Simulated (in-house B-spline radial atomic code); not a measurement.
# Pu⁴⁺: binding energies from hole states

How tightly is each shell of Pu⁴⁺ bound, and how much do the other electrons relax when one leaves?

The numbers are computed with in-house B-spline radial atomic code version 1 (Dirac-Hartree-Fock, average of configuration, Fermi nucleus, basis-set limit), except any that are marked as measured or tabulated.

## 1. The system

- element: plutonium (Z = 94)
- charge: +4
- electrons: 90
- configuration: [Rn] 5f4
- Hamiltonian: Dirac-Coulomb
- nucleus: Fermi, rms radius 5.895 fm

The outer shells:

[Rn] 5f4
```
[Rn] core
5f [↑ ][↑ ][↑ ][↑ ][  ][  ][  ]
```

The boxes draw the filling by Hund's rule, which heavy ions in jj coupling don't follow; these runs average over all states of the configuration.

Settings, as recorded:

```ini
Z = 94
electrons = 90.0
configuration = [Rn] 5f4
hamiltonian = dirac
method = hf
spin_polarised = False
nucleus = fermi
rms_radius = 5.8948
mass_number = 244
atomic_mass = 244.064204401
speed_of_light = 137.035999084
```

This reference run was done before. Its total energy is -29653.428047 hartree, and its levels are (the highest eight at most):

```csv
orbital,occupation,energy (eV),<r> (bohr)
5p3/2,4,-279.46,0.7424
5d3/2,4,-171.07,0.8260
5d5/2,6,-161.17,0.8529
6s1/2,2,-100.13,1.402
6p1/2,2,-76.084,1.528
6p3/2,4,-63.706,1.721
5f5/2,1.71429,-50.552,1.201
5f7/2,2.28571,-49.423,1.225
```

## 2. The 5f hole

Settings, as recorded:

```ini
Z = 94
electrons = 89.0
configuration = 1s2 2s2 2p6 3s2 3p6 3d10 4s2 4p6 4d10 4f14 5s2 5p6 5d10 5f3 6s2 6p6
hamiltonian = dirac
method = hf
spin_polarised = False
nucleus = fermi
rms_radius = 5.8948
mass_number = 244
atomic_mass = 244.064204401
speed_of_light = 137.035999084
```

## 3. The 6s hole

Settings, as recorded:

```ini
Z = 94
electrons = 89.0
configuration = 1s2 2s2 2p6 3s2 3p6 3d10 4s2 4p6 4d10 4f14 5s2 5p6 5d10 5f4 6s1 6p6
hamiltonian = dirac
method = hf
spin_polarised = False
nucleus = fermi
rms_radius = 5.8948
mass_number = 244
atomic_mass = 244.064204401
speed_of_light = 137.035999084
```

## 4. The 6p1/2 hole

In configurations, a minus sign after the shell means j = l − 1/2 and a plus sign j = l + 1/2; the count of electrons follows.

Settings, as recorded:

```ini
Z = 94
electrons = 89.0
configuration = 1s2 2s2 2p6 3s2 3p6 3d10 4s2 4p6 4d10 4f14 5s2 5p6 5d10 5f4 6s2 6p-1 6p+4
hamiltonian = dirac
method = hf
spin_polarised = False
nucleus = fermi
rms_radius = 5.8948
mass_number = 244
atomic_mass = 244.064204401
speed_of_light = 137.035999084
```

## 5. The 6p3/2 hole

Settings, as recorded:

```ini
Z = 94
electrons = 89.0
configuration = 1s2 2s2 2p6 3s2 3p6 3d10 4s2 4p6 4d10 4f14 5s2 5p6 5d10 5f4 6s2 6p-2 6p+3
hamiltonian = dirac
method = hf
spin_polarised = False
nucleus = fermi
rms_radius = 5.8948
mass_number = 244
atomic_mass = 244.064204401
speed_of_light = 137.035999084
```

Before running: What does each hole state cost in eV, and how does that compare with the orbital energies or single holes?

As calculated:

| hole | ΔSCF (eV) | with Breit, QED, recoil (eV) | −ε of the parent (eV) | −ε less ΔSCF (eV) |
| --- | --- | --- | --- | --- |
| 5f | 47.954 | 48.106 | - | - |
| 6s | 99.074 | 98.801 | 100.13 | 1.06 |
| 6p1/2 | 75.159 | 74.964 | 76.084 | 0.92 |
| 6p3/2 | 63.072 | 63.015 | 63.706 | 0.63 |

What this shows: Relaxation of the remaining electrons brings each binding energy under −ε, by 1.1 eV for 6s and 0.63 eV for 6p3/2. A dash stands where an open shell is averaged over j, so that no single parent level belongs to the hole. Values are for the free ion, measured from the vacuum level.

Time and hardware: 5 timed runs behind this needed 1.3 to 1.6 s of wall time each (median 1.4 s), on one thread (processor not recorded).
